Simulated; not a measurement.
**Cd5Te2Se3: a closer look at a trial structure**

This session takes a relaxed cell of Cd5Te2Se3 and sets out to compute bands, density of states and charges and get the carriers' masses.

Program: an electronic-structure code. Level of theory: DFT PBE, scalar-relativistic, plane waves, PAW. These are calculated values, not measurements.

1 further run of the same task is left out (set aside as unsound or not needed). Runs told in other sessions of the task aren't counted.

### Step 1. The starting structure

Symmetry: I-4m2, No. 119, tetragonal system. The conventional cell has a = 4.506 Å, b = 4.506 Å, c = 31.758 Å, α = 90.00°, β = 90.00°, γ = 90.00°. Around Cd (site symmetry 2mm) lie 2 Se at 2.71 Å and 2 Te at 2.84 Å. Around Cd (site symmetry -4m2) lie 4 Se at 2.70 Å. Te (site symmetry 2mm) has 4 Cd at 2.84 Å in its first shell of neighbours. Around Se (site symmetry -4m2) lie 4 Cd at 2.71 Å. Se (site symmetry 2mm) is surrounded by 4 Cd at 2.70 to 2.71 Å.

Structure file:

```cif
data_structure
_symmetry_space_group_name_H-M 'I-4m2'
_symmetry_Int_Tables_number 119
_cell_length_a 4.5061
_cell_length_b 4.5061
_cell_length_c 31.7577
_cell_angle_alpha 90.000
_cell_angle_beta 90.000
_cell_angle_gamma 90.000
_cell_volume 644.85
loop_
_atom_site_label
_atom_site_type_symbol
_atom_site_symmetry_multiplicity
_atom_site_Wyckoff_symbol
_atom_site_fract_x
_atom_site_fract_y
_atom_site_fract_z
_atom_site_occupancy
Cd1 Cd 4 e 0.50000 0.50000 0.20264 1
Cd2 Cd 4 e 0.50000 0.50000 0.40585 1
Cd3 Cd 2 b 0.50000 0.50000 0.00000 1
Te1 Te 4 f 0.00000 0.50000 0.35159 1
Se1 Se 2 d 0.50000 0.00000 0.25000 1
Se2 Se 4 f 0.50000 0.00000 0.45306 1
```

The cell was relaxed beforehand at this level, from a generated guess; it is a trial structure. At a tolerance of 0.02 Å it has space group I-4m2 (No. 119); it has 32.24 Å³/atom, an uncorrected energy of -0.55 eV/atom over the elements.

### Step 2. Electronic structure at the relaxed geometry

input.yaml

```yaml
crystal:
  lattice:
    - [-2.2530688724, 2.2530688724, 15.878861392]
    - [2.2530688724, -2.2530688724, 15.878861392]
    - [2.2530688724, 2.2530688724, -15.878861392]
  atoms:
    - { symbol: Cd, position: [0.7026437204, 0.7026437204, 0.0] }
    - { symbol: Cd, position: [0.2973562796, 0.2973562796, 0.0] }
    - { symbol: Cd, position: [0.9058470184, 0.9058470184, 0.0] }
    - { symbol: Cd, position: [0.5, 0.5, 0.0] }
    - { symbol: Cd, position: [0.0941529816, 0.0941529816, 0.0] }
    - { symbol: Te, position: [0.8515929244, 0.3515929244, 0.5] }
    - { symbol: Te, position: [0.6484070756, 0.1484070756, 0.5] }
    - { symbol: Se, position: [0.25, 0.75, 0.5] }
    - { symbol: Se, position: [0.4530573535, 0.9530573535, 0.5] }
    - { symbol: Se, position: [0.0469426465, 0.5469426465, 0.5] }
basis:
  ecutwfc: 420
kpoints:
  mp_grid: { grid: [12, 12, 12] }
  band_path:
    path:
      - [[0.0, 0.0, 0.0], [0.0, 0.0, 0.5], [0.25, 0.25, 0.25], [0.0, 0.5, 0.0], [0.0, 0.0, 0.0], [0.5, 0.5, -0.5], [0.25503327, 0.74496673, -0.25503327]]
      - [[-0.25503327, 0.25503327, 0.25503327], [0.0, 0.0, 0.0]]
      - [[0.0, 0.0, 0.5], [-0.01006654, 0.01006654, 0.5]]
      - [[0.5, 0.5, -0.01006654], [0.5, 0.5, -0.5]]
    npoints: 14
hamiltonian:
  xc: pbe
scf:
  occupations: { method: gaussian, width: 0.02 }
  n_extra_bands: 25
output:
  forces: true
  stress: true
  eigenvalues: true
  populations: true
  dos: { projected: true, de: 0.02, nscf_kmesh: { grid: [18, 18, 18] } }
  bader: true
  write_density: true
  write_potential: true
  elf: true
  volumetric_format: npy
```

Launch:

```
> dft run input.yaml --threads 4 --pin off --max-ram 8192MiB --backend cpu --events-out ev --progress --plain --runs-dir out
```

Output:

```text
Warning: RAYON_NUM_THREADS=4 ignored (pool sized by the plan → 4); use --threads N
basis.fft_grid_basis auto: the FFT boxes are laid along the combinations [[1, -1, 0], [0, 1, 0], [1, 0, 1]] of the cell's own vectors, 6.373, 16.195 and 4.506 Å long. The dense box has 45×120×32 points. Along the cell's own vectors, as sized, it would have 120×120×120, 10.00 times as many. Of the 8 symmetry operations that the crystal satisfies within crystal.symmetry.tolerance (time reversal apart; of a slab, those that keep its plane) the dense box along the cell's own vectors carries 8, and the one as laid loses 7 of those. basis.fft_grid_basis: typed keeps the cell's own vectors: state it where this run's energies or levels are differenced outside the engine with another run's, or held beside a run that keeps those vectors. Those combinations have planes normal to reciprocal vector 3, as the cell's own vectors have. Each planar average written beside output.write_density, output.write_potential has a row for each plane of the box: 32. The volumetric files lie along those combinations, not along the cell's own vectors: a cube or XSF file states them, and fields.json those of NumPy files.
scf.n_extra_bands = 25 over 90 filled bands (N_el = 180.0): the run solves 115 bands
Engine: dft, aarch64-unknown-linux-gnu
Pseudopotentials: kind: paw
Pseudopotential: Cd, paw, valence charge 20, recommended cutoff 420 eV (normal), Cd.paw
Pseudopotential: Te, paw, valence charge 16, recommended cutoff 420 eV (normal), Te.paw
Pseudopotential: Se, paw, valence charge 16, recommended cutoff 420 eV (normal), Se.paw
Functional definition: PBE
  parameter kappa = 0.804
  parameter beta = 0.06672455060314922
  exchange = pbe_x(kappa = kappa, mu = beta*pi^2/3)
  correlation = pbe_c(beta = beta)
Crystal: 10 atoms, lattice volume = 322.425 Å³
Basis set: ecut = 420 eV, 6349 PW (Γ), FFT grids on a1−a2, a2, a1+a3, exchange–correlation on 90×240×64 points (8 copies of the dense FFT grid, shifted against one another)
Bands: 115, of which v1, the nominal top of the filled ones, is band 90 counted from 1 (89 counted from 0)
Symmetry: 8 space group operations
Space group: I-4m2 (ITA 119), of the structure as read, at distance tolerance 6.9e-5 Å
k-points: 163 of 1728 (time reversal used)
Non-local potential: Cd, projectors of the file, l = 0: 3, l = 1: 2, l = 2: 2, l = 3: 1
Non-local potential: Te, projectors of the file, l = 0: 2, l = 1: 2, l = 2: 2, l = 3: 2
Non-local potential: Se, projectors of the file, l = 0: 2, l = 1: 2, l = 2: 3, l = 3: 1
PAW form: soft (Blöchl's): semilocal exchange-correlation on the pseudo side does not see the compensation charge
PAW one-centre angular grid: Cd, 590 points (default); XC on 64 Gauss nodes
PAW one-centre angular grid: Te, 590 points (default); XC on 64 Gauss nodes
PAW one-centre angular grid: Se, 590 points (default); XC on 64 Gauss nodes
Initial density: superposition of atomic densities (neutral atoms: chi_scale 0, normalization atom), corrected by the library's trained network
Initial wavefunctions: pseudopotential atomic-orbital guess
Functional: x = pbe(κ = 0.804, μ = 0.2195149727645171), c = pbe(β = 0.06672455060314922)
SCF iter   1: F=—  HF=-71644.947587 eV  |F-HF|=—  |Δ(HF+E_count)|=         —  Δρ=1.32e-3  dr2=1.49e-2  ethr=1.77e-3  ⟨swp⟩=6.2  Hψ=70049  notcnv=0  defer=1226
preconditioner: auto → Resta (q_TF=auto, 2.476 Å⁻¹)  ε∞=3.5  [insulator: Δε(μ)=0.384 eV  Ē_g=12.293 eV  σ=0.020 eV  W_gap=1.00  n_scr=80 (ndim 8)  ℏωp=19.6 eV  f_vac=0.213  D(μ)=0.00/eV (n_scr^D=0)  ε∞_Penn≈3.5]
SCF iter   2: F=—  HF=-71644.946690 eV  |F-HF|=—  |Δ(HF+E_count)|=   8.97e-4  Δρ=6.47e-4  dr2=3.03e-3  ethr=8.28e-6  ⟨swp⟩=2.0  Hψ=30040  notcnv=0  defer=3058
SCF iter   3: F=—  HF=-71644.946720 eV  |F-HF|=—  |Δ(HF+E_count)|=   3.03e-5  Δρ=2.21e-4  dr2=3.32e-4  ethr=1.69e-6  ⟨swp⟩=2.0  Hψ=23542  notcnv=0  defer=3058
SCF iter   4: F=—  HF=-71644.946918 eV  |F-HF|=—  |Δ(HF+E_count)|=   1.98e-4  Δρ=1.03e-4  dr2=6.67e-5  ethr=1.84e-7  ⟨swp⟩=2.0  Hψ=23000  notcnv=0  defer=3058
SCF iter   5: F=—  HF=-71644.947047 eV  |F-HF|=—  |Δ(HF+E_count)|=   1.30e-4  Δρ=3.65e-5  dr2=1.40e-5  ethr=3.71e-8  ⟨swp⟩=2.0  Hψ=27097  notcnv=0  defer=3058
SCF iter   6: F=—  HF=-71644.947055 eV  |F-HF|=—  |Δ(HF+E_count)|=   7.70e-6  Δρ=1.86e-5  dr2=1.62e-6  ethr=7.78e-9  ⟨swp⟩=2.0  Hψ=27097  notcnv=0  defer=3058
SCF iter   7: F=—  HF=-71644.947057 eV  |F-HF|=—  |Δ(HF+E_count)|=   2.10e-6  Δρ=5.52e-6  dr2=1.53e-7  ethr=9.01e-10  ⟨swp⟩=2.0  Hψ=27097  notcnv=0  defer=3058
SCF iter   8: F=-71644.947057 eV  HF=-71644.947057 eV  |F-HF|=1.75e-8  |Δ(HF+E_count)|=   3.92e-7  Δρ=2.10e-6  dr2=1.67e-8  ethr=5.56e-11  ⟨swp⟩=16.8  Hψ=150486  notcnv=0
SCF 1 converged in 8 iterations: F = -71644.947057 eV  dr2 = 1.67e-8
NSCF: frozen V_eff on 130 k-points
NSCF: frozen V_eff on 480 k-points
SCF converged after 8 iterations
Free energy (F): -71644.947057 eV
Harris-Foulkes:  -71644.947057 eV  (|F-HF|=1.75e-8)
Internal energy: -71644.947057 eV  (E = F + TS)
E sigma→0 (E₀):  -71644.947057 eV
Fermi energy:    6.954532 eV
--- Per-component energies (eV) ---
  E_band       = -4368.909201
  E_kinetic    = 3237.178779
  E_local      = -30817.751752  (includes V_loc(G=0)·N_el)
  E_nonlocal   = -2239.648517
  E_hartree    = 14933.006452
  E_xc         = -1442.342209
  E_vxc        = -1607.419079  (∫ρ·V_xc dr)
  E_paw        = -35477.012114  (= ΣΔE_a)
  E_vpaw       = -2807.266227  (= ΣTr[D̂ρ^β])
  E_aug_tail   = -0.002175  (compensation charges beyond the density's cutoff)
  E_ewald      = -19838.375521
  E_smearing   = -0.000000  (= −TS)
  E_closure    = -0.000000  (closes the sum)
  Σ components = -71644.947057   (vs F -71644.947057, Δ=0.00e0)
--- Forces (eV/Å), atoms counted from 1 ---
  atom   1  Cd    -0.00000000     0.00000000     0.00078376
  atom   2  Cd    -0.00000000    -0.00000000    -0.00078376
  atom   3  Cd    -0.00000000     0.00000000     0.00049344
  atom   4  Cd    -0.00000000    -0.00000000     0.00000000
  atom   5  Cd    -0.00000000     0.00000000    -0.00049344
  atom   6  Te     0.00000000    -0.00000000    -0.00036839
  atom   7  Te     0.00000000     0.00000000     0.00036839
  atom   8  Se     0.00000000     0.00000000    -0.00000000
  atom   9  Se     0.00000000     0.00000000     0.00098916
  atom  10  Se     0.00000000    -0.00000000    -0.00098916
  max |Σ_I F_I| component: 2.22e-16 eV/Å
--- Stress (GPa, compression-positive) ---
       -0.000929      -0.000000       0.000000
       -0.000000      -0.000929      -0.000000
        0.000000      -0.000000      -0.007788
  P = ⅓ Tr σ = -0.0032 GPa (-0.032 kbar)
--- Band table (eV; the first three rows and the last of 163) ---
  k-point 0: bands = ["-95.0585", "-95.0585", "-95.0565", "-95.0565", "-95.0084", "-56.1373", "-56.1373", "-56.1353", "-56.1353", "-56.1233", "-56.1232", "-56.1210", "-56.1210", "-56.1106", "-56.1106", "-56.1088", "-56.1088", "-56.0873", "-56.0711", "-56.0711", "-40.0449", "-40.0422", "-40.0318", "-40.0317", "-40.0313", "-40.0313", "-40.0289", "-40.0289", "-40.0247", "-40.0205", "-40.0205", "-40.0191", "-40.0191", "-40.0137", "-40.0137", "-28.9845", "-28.9845", "-28.9843", "-28.9843", "-28.9836", "-28.9836", "-28.9657", "-28.9657", "-28.9589", "-28.9589", "-5.6027", "-5.4972", "-5.3871", "-3.7966", "-3.7873", "-1.2194", "-1.2194", "-1.2144", "-1.1712", "-1.1712", "-1.1537", "-1.1537", "-1.1175", "-1.1016", "-1.0639", "-1.0639", "-1.0585", "-1.0583", "-1.0439", "-1.0439", "-0.9790", "-0.9629", "-0.9532", "-0.9413", "-0.9372", "-0.9241", "-0.9214", "-0.8804", "-0.6898", "-0.6765", "3.0074", "3.1078", "4.5616", "4.7705", "4.9756", "4.9756", "5.1475", "5.1475", "5.7835", "5.7835", "6.2949", "6.2949", "6.6635", "6.7588", "6.7588", "7.1495", "9.2373", "9.3097", "9.9092", "9.9129", "10.0092", "10.0144", "10.7793", "10.9407", "12.0693", "12.0693", "12.0811", "12.9696", "12.9696", "13.4317", "13.4317", "14.2494", "14.3889", "14.7798", "14.8492", "15.1635", "15.3824", "15.3824", "15.4375", "15.4375"]
  k-point 1: bands = ["-95.0585", "-95.0585", "-95.0565", "-95.0565", "-95.0084", "-56.1373", "-56.1373", "-56.1353", "-56.1353", "-56.1232", "-56.1232", "-56.1210", "-56.1210", "-56.1106", "-56.1106", "-56.1088", "-56.1088", "-56.0873", "-56.0711", "-56.0711", "-40.0449", "-40.0422", "-40.0317", "-40.0317", "-40.0314", "-40.0314", "-40.0289", "-40.0289", "-40.0247", "-40.0205", "-40.0205", "-40.0192", "-40.0191", "-40.0137", "-40.0137", "-28.9845", "-28.9845", "-28.9843", "-28.9843", "-28.9836", "-28.9836", "-28.9657", "-28.9657", "-28.9589", "-28.9589", "-5.5819", "-5.4828", "-5.3806", "-3.7790", "-3.7712", "-1.2088", "-1.2041", "-1.2012", "-1.1791", "-1.1710", "-1.1570", "-1.1546", "-1.0822", "-1.0806", "-1.0766", "-1.0671", "-1.0592", "-1.0581", "-1.0325", "-1.0231", "-0.9734", "-0.9610", "-0.9537", "-0.9431", "-0.9370", "-0.9248", "-0.9202", "-0.8835", "-0.6612", "-0.6497", "2.9922", "3.0832", "4.2833", "4.4918", "4.8691", "4.9781", "5.0595", "5.1021", "5.6429", "5.8720", "6.0643", "6.1404", "6.3739", "6.5207", "6.6007", "7.9501", "9.2690", "9.3698", "10.1593", "10.2026", "10.2381", "10.2966", "11.0930", "11.2165", "11.7340", "12.2694", "12.2924", "12.7379", "12.8501", "13.1988", "13.2877", "14.0079", "14.0622", "14.6889", "14.8340", "15.3998", "15.4249", "15.5443", "15.5725", "15.6164"]
  k-point 2: bands = ["-95.0585", "-95.0585", "-95.0565", "-95.0565", "-95.0084", "-56.1373", "-56.1373", "-56.1353", "-56.1353", "-56.1232", "-56.1232", "-56.1210", "-56.1210", "-56.1106", "-56.1106", "-56.1088", "-56.1088", "-56.0873", "-56.0711", "-56.0711", "-40.0449", "-40.0422", "-40.0317", "-40.0317", "-40.0314", "-40.0314", "-40.0289", "-40.0289", "-40.0247", "-40.0205", "-40.0205", "-40.0192", "-40.0191", "-40.0137", "-40.0137", "-28.9845", "-28.9845", "-28.9844", "-28.9844", "-28.9835", "-28.9835", "-28.9655", "-28.9655", "-28.9590", "-28.9590", "-5.5254", "-5.4443", "-5.3634", "-3.7309", "-3.7266", "-1.1790", "-1.1771", "-1.1768", "-1.1613", "-1.1516", "-1.1461", "-1.1450", "-1.0965", "-1.0911", "-1.0842", "-1.0758", "-1.0038", "-1.0027", "-0.9911", "-0.9837", "-0.9640", "-0.9633", "-0.9517", "-0.9431", "-0.9356", "-0.9119", "-0.9092", "-0.8847", "-0.5977", "-0.5933", "2.9537", "3.0164", "3.7937", "4.0089", "4.5883", "4.7147", "4.9096", "5.0610", "5.2734", "5.3075", "5.6569", "6.1662", "6.1999", "6.2207", "6.3879", "8.8960", "9.4099", "9.5805", "10.6158", "10.6821", "10.9806", "11.0019", "11.2587", "11.8379", "11.8492", "12.4900", "12.6004", "12.6775", "12.8921", "12.9133", "12.9518", "13.0005", "13.1284", "14.6445", "15.0641", "15.1052", "15.1483", "15.3760", "15.4817", "15.4853"]
  k-point 162: bands = ["-95.0585", "-95.0585", "-95.0565", "-95.0565", "-95.0084", "-56.1373", "-56.1373", "-56.1353", "-56.1353", "-56.1233", "-56.1232", "-56.1210", "-56.1210", "-56.1106", "-56.1106", "-56.1087", "-56.1087", "-56.0873", "-56.0711", "-56.0711", "-40.0449", "-40.0422", "-40.0318", "-40.0317", "-40.0313", "-40.0313", "-40.0289", "-40.0289", "-40.0247", "-40.0205", "-40.0205", "-40.0191", "-40.0191", "-40.0137", "-40.0137", "-28.9845", "-28.9845", "-28.9843", "-28.9843", "-28.9836", "-28.9836", "-28.9657", "-28.9657", "-28.9589", "-28.9589", "-5.6021", "-5.4987", "-5.3863", "-3.7966", "-3.7873", "-1.2048", "-1.2048", "-1.2040", "-1.2040", "-1.1930", "-1.1826", "-1.1188", "-1.1188", "-1.0912", "-1.0912", "-1.0648", "-1.0538", "-1.0490", "-1.0334", "-1.0334", "-0.9675", "-0.9569", "-0.9525", "-0.9442", "-0.9342", "-0.9222", "-0.8804", "-0.8675", "-0.8607", "-0.5842", "2.7924", "3.6153", "3.8727", "4.9252", "4.9252", "5.2800", "5.2800", "5.6171", "5.6171", "5.6886", "5.7376", "6.5064", "6.5064", "6.6295", "6.6295", "8.1463", "8.1849", "9.7689", "9.8792", "9.9526", "9.9593", "10.2087", "10.3781", "11.5487", "11.6869", "12.2870", "12.2870", "12.4679", "12.4679", "14.0291", "14.1004", "14.1616", "14.1616", "14.4165", "14.4165", "15.2979", "15.5213", "15.7597", "15.7893", "16.0520"]
--- Löwdin populations: 10 sites ---
  site symbol       q [e]
     0     Cd     18.8335
     1     Cd     18.8335
     2     Cd     18.8326
     3     Cd     18.7981
     4     Cd     18.8326
     5     Te     16.9170
     6     Te     16.9170
     7     Se     17.0182
     8     Se     17.0190
     9     Se     17.0190
  spilling = 0.005442 (of n_electrons = 180.000000)
--- Bader charges: 10 sites ---
  site symbol  charge [e]  shift [e]
     0     Cd      0.6227     0.0013
     1     Cd      0.6227     0.0013
     2     Cd      0.6242     0.0013
     3     Cd      0.7225     0.0018
     4     Cd      0.6242     0.0013
     5     Te     -0.5203     0.0008
     6     Te     -0.5203     0.0008
     7     Se     -0.7248     0.0017
     8     Se     -0.7255     0.0018
     9     Se     -0.7255     0.0018
  estimated error of the sums over rays = 4.0e-4 e
```

It took 22 min on 4 threads of Arm Neoverse V1, shared host; peak memory 5.9 GiB.

By site:

| atom | Löwdin electrons | Bader charge (e) | Bader volume (Å³) |
| --- | --- | --- | --- |
| Cd1 | 18.83 | +0.62 | 25.2 |
| Cd2 | 18.83 | +0.62 | 25.2 |
| Cd3 | 18.83 | +0.62 | 25.1 |
| Cd4 | 18.80 | +0.72 | 24.4 |
| Cd5 | 18.83 | +0.62 | 25.1 |
| Te6 | 16.92 | -0.52 | 44.2 |
| Te7 | 16.92 | -0.52 | 44.2 |
| Se8 | 17.02 | -0.72 | 36.4 |
| Se9 | 17.02 | -0.73 | 36.2 |
| Se10 | 17.02 | -0.73 | 36.2 |

The Löwdin counts miss 0.98 of the 180 electrons, which the atomic orbitals do not span, so they are no charges.

bands.tsv at the labelled points (eV, zero at the valence-band top; the bands nearest the gap):

```
point  band 87  band 88  band 89  band 90  band 91  band 92  band 93  band 94
    Γ    -0.46    -0.09     0.00     0.00     0.39     2.48     2.55     3.15
    X    -1.86    -1.79    -1.72    -1.61     2.93     3.16     3.35     3.41
    P    -1.78    -1.78    -1.75    -1.61     3.00     3.10     3.23     3.26
    N    -1.06    -0.76    -0.33    -0.32     1.85     2.36     2.56     3.04
    Γ    -0.46    -0.09     0.00     0.00     0.39     2.48     2.55     3.15
    M    -0.25    -0.25    -0.13    -0.13     1.39     1.43     3.01     3.12
    S    -0.92    -0.88    -0.33    -0.32     1.90     2.26     2.75     2.84
   S0    -0.92    -0.88    -0.33    -0.32     1.90     2.26     2.75     2.84
    Γ    -0.46    -0.09     0.00     0.00     0.39     2.48     2.55     3.15
    X    -1.86    -1.79    -1.72    -1.61     2.93     3.16     3.35     3.41
    R    -1.86    -1.78    -1.72    -1.61     2.93     3.16     3.35     3.41
    G    -1.86    -1.78    -1.72    -1.61     2.93     3.16     3.35     3.41
    M    -0.25    -0.25    -0.13    -0.13     1.39     1.43     3.01     3.12
```

Highest filled and lowest empty level along the path:

```
distance (1/Å)  highest filled (eV)  lowest empty (eV)
          0.00                 0.00               0.39
          0.28                -0.34               1.88
          0.56                -0.87               3.10
          0.85                -1.50               2.99
          1.00                -1.61               2.93
          1.03                -1.61               2.95
          1.06                -1.61               2.98
          1.08                -1.61               3.00
          1.28                -1.46               3.10
          1.48                -1.05               2.83
          1.68                -0.47               2.01
          1.88                -0.31               1.86
          2.08                -0.16               1.97
          2.29                -0.04               1.32
          2.49                 0.00               0.39
          2.54                -0.01               0.57
          2.60                -0.06               0.89
          2.66                -0.11               1.23
          2.78                -0.13               1.45
          2.98                -0.16               1.76
          3.17                -0.25               2.13
          3.37                -0.32               1.90
          3.52                -0.28               1.78
          3.72                -0.13               2.03
          3.93                -0.02               1.08
          4.08                -1.61               2.93
          4.08                -1.61               2.93
          4.09                -1.61               2.93
          4.10                -1.61               2.93
          4.17                -1.61               3.02
          4.44                -1.08               3.26
          4.72                -0.41               2.28
          5.00                -0.11               1.42
```

Counts of states by energy window (eV from the valence-band top), total and by projection:

```
from  to  total  Cd 5s  Cd 4d  Te 5p  Se 4p
  -8  -7  49.53   0.16  47.81   0.31   0.58
  -7  -6   0.00   0.00   0.00   0.00   0.00
  -6  -5   0.00   0.00   0.00   0.00   0.00
  -5  -4   0.80   0.25   0.01   0.13   0.39
  -4  -3   7.48   2.50   0.16   1.68   2.82
  -3  -2   4.45   0.36   0.14   1.05   2.61
  -2  -1  11.48   0.21   0.36   3.70   6.66
  -1   0   5.79   0.05   0.22   3.11   2.20
   0   1   0.03   0.01   0.00   0.01   0.01
   1   2   0.60   0.31   0.00   0.08   0.10
   2   3   3.17   1.57   0.01   0.39   0.54
   3   4   7.23   2.55   0.01   0.78   1.03
   4   5   4.86   0.50   0.01   0.20   0.30
   5   6   8.19   0.20   0.01   0.14   0.19
```

A further 100 or so states lie below the table's range.

Axes a, b and c in the maps are those of this run's conventional cell (a, b, c = 4.506, 4.506, 31.758 Å).

Density in a lattice plane of the grid's cell (edges 4.51 and 31.76 Å, at 0.000 of the third edge), which holds Cd and Te and Se.

Ten even steps from ' ' (0.00 e/Å³) to '@' (40.91 e/Å³):
```
            
++          
      ==    
            
            
**          
      ==    
            
            
**          
      @@    
            
            
**          
      @@    
            
            
++          
      @@    
            
```
Columns run along the first of these edges and rows up along the second, over one cell in 6 and 20 even steps from the bottom left corner. Atoms in the plane (fractional): Cd at (0.00, 0.70), Cd at (0.00, 0.30), Cd at (0.00, 0.91), Cd at (0.00, 0.50), Cd at (0.00, 0.09), Te at (0.50, 0.85), Te at (0.50, 0.65), Se at (0.50, 0.25), Se at (0.50, 0.45), Se at (0.50, 0.05).

ELF in the same plane.

Ten even steps from '0' (0.00) to '9' (0.92):
```
110001
943634
164046
003530
100000
942524
164046
004640
100000
942624
148184
001310
100000
942424
148084
002420
100000
941314
148184
003630
```
Columns run along the first of these edges and rows up along the second, over one cell in 6 and 20 even steps from the bottom left corner. Atoms in the plane (fractional): Cd at (0.00, 0.70), Cd at (0.00, 0.30), Cd at (0.00, 0.91), Cd at (0.00, 0.50), Cd at (0.00, 0.09), Te at (0.50, 0.85), Te at (0.50, 0.65), Se at (0.50, 0.25), Se at (0.50, 0.45), Se at (0.50, 0.05).

Both are smooth fields of the valence electrons: close to the nuclei they are not physical.

Maxima of ELF outside the ion cores: 0.82 in the shell around Se, 0.9 Å from Se; 0.69 beside Te, off the lines to its neighbours, 1.3 Å from Te.

(Part 1 of 2 ends here.)
